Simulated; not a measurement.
# Ionisation of Zr⁺: one atom, several choices of functional

How much does the choice of functional matter for taking an electron from Zr⁺? Both Zr⁺ ([Kr] 4d2 5s1) and Zr²⁺ ([Kr] 4d2) are run for each choice.

Program: a radial shooting solver on a logarithmic mesh, Libxc functionals. Level of theory: scalar-relativistic Kohn-Sham, spin-polarised, spherical densities, point nucleus; open shells are filled with parallel spins first. These are calculated values, not measurements, unless marked.

4 further runs of the same task are left out: 4 set aside as unsound or not needed.

## Step 1: The atom as given

| Quantity | Value |
| --- | --- |
| element | zirconium (Z = 40) |
| charge | +1 |
| electrons | 39 |
| configuration | [Kr] 4d2 5s1 |
| ion | Zr²⁺, [Kr] 4d2 |
| choices | exchange-only PBE; AM05; exchange-only B88; RPBE; LDA (Slater exchange, Perdew-Wang correlation); exchange-only LDA; PBEsol |

Outer shells as boxes (Hund's rule):

Zr⁺
```
[Kr] core
4d [↑ ][↑ ][  ][  ][  ]
5s [↑ ]
```

Zr²⁺
```
[Kr] core
4d [↑ ][↑ ][  ][  ][  ]
```

## Step 2: exchange-only PBE: Zr⁺

Settings of this run:

```text
Z 40
configuration [Kr] 4d2 5s1
relativity scalar-relativistic
functional pbe,
spin polarised
nucleus point
c 137.035999084
```

## Step 3: exchange-only PBE: Zr²⁺

Settings of this run:

```text
Z 40
configuration [Kr] 4d2
relativity scalar-relativistic
functional pbe,
spin polarised
nucleus point
c 137.035999084
```

## Step 4: AM05: Zr⁺

Settings of this run:

```text
Z 40
configuration [Kr] 4d2 5s1
relativity scalar-relativistic
functional am05,am05
spin polarised
nucleus point
c 137.035999084
```

## Step 5: AM05: Zr²⁺

Settings of this run:

```text
Z 40
configuration [Kr] 4d2
relativity scalar-relativistic
functional am05,am05
spin polarised
nucleus point
c 137.035999084
```

## Step 6: exchange-only B88: Zr⁺

Settings of this run:

```text
Z 40
configuration [Kr] 4d2 5s1
relativity scalar-relativistic
functional b88,
spin polarised
nucleus point
c 137.035999084
```

## Step 7: exchange-only B88: Zr²⁺

Settings of this run:

```text
Z 40
configuration [Kr] 4d2
relativity scalar-relativistic
functional b88,
spin polarised
nucleus point
c 137.035999084
```

## Step 8: RPBE: Zr⁺

Settings of this run:

```text
Z 40
configuration [Kr] 4d2 5s1
relativity scalar-relativistic
functional rpbe,pbe
spin polarised
nucleus point
c 137.035999084
```

## Step 9: RPBE: Zr²⁺

Settings of this run:

```text
Z 40
configuration [Kr] 4d2
relativity scalar-relativistic
functional rpbe,pbe
spin polarised
nucleus point
c 137.035999084
```

## Step 10: LDA (Slater exchange, Perdew-Wang correlation): Zr⁺

Settings of this run:

```text
Z 40
configuration [Kr] 4d2 5s1
relativity scalar-relativistic
functional lda,pw
spin polarised
nucleus point
c 137.035999084
```

## Step 11: LDA (Slater exchange, Perdew-Wang correlation): Zr²⁺

Settings of this run:

```text
Z 40
configuration [Kr] 4d2
relativity scalar-relativistic
functional lda,pw
spin polarised
nucleus point
c 137.035999084
```

## Step 12: exchange-only LDA: Zr⁺

Settings of this run:

```text
Z 40
configuration [Kr] 4d2 5s1
relativity scalar-relativistic
functional lda,
spin polarised
nucleus point
c 137.035999084
```

## Step 13: exchange-only LDA: Zr²⁺

Settings of this run:

```text
Z 40
configuration [Kr] 4d2
relativity scalar-relativistic
functional lda,
spin polarised
nucleus point
c 137.035999084
```

## Step 14: PBEsol: Zr⁺

Settings of this run:

```text
Z 40
configuration [Kr] 4d2 5s1
relativity scalar-relativistic
functional pbe_sol,pbe_sol
spin polarised
nucleus point
c 137.035999084
```

## Step 15: PBEsol: Zr²⁺

Settings of this run:

```text
Z 40
configuration [Kr] 4d2
relativity scalar-relativistic
functional pbe_sol,pbe_sol
spin polarised
nucleus point
c 137.035999084
```

What does the calculation give? Wanted: for each run, functional; E(Zr⁺); Δ-SCF; −ε(HOMO); <r> HOMO; error.

As calculated:

```csv
functional,E(Zr⁺) (hartree),Δ-SCF (eV),−ε(HOMO) (eV),<r> HOMO (bohr),error (eV)
exchange-only PBE,-3596.38561,13.173,9.927,2.183,+0.04
AM05,-3594.57050,13.467,10.582,3.345,+0.34
exchange-only B88,-3596.92029,13.178,9.947,2.184,+0.05
RPBE,-3598.58486,13.346,10.467,3.372,+0.22
"LDA (Slater exchange, Perdew-Wang correlation)",-3594.36938,13.709,10.737,3.343,+0.58
exchange-only LDA,-3590.77144,13.138,9.842,2.191,+0.01
PBEsol,-3596.26926,13.483,10.595,3.344,+0.35
```

What this shows: The NIST Atomic Spectra Database lists 13.130 eV (measured). The smallest miss is that of exchange-only LDA (+0.01 eV), the largest that of LDA (Slater exchange, Perdew-Wang correlation) (+0.58 eV). The ionisation energies span 0.57 eV, the total energies of Zr⁺ 213 eV: most of the change in the total cancels in the difference. Open shells are spherical and high-spin; term and fine-structure splittings are not resolved. The highest level changes shell from one choice to another, so −ε(HOMO) and Δ-SCF need not concern the same electron.

**Sources of the measured values.**

From NIST Atomic Spectra Database: ionisation energy of Zr⁺ 13.13 eV.

Time and hardware: 14 timed runs behind this took 0.17 to 0.2 s of wall time each (median 0.18 s), on one thread (processor not recorded).
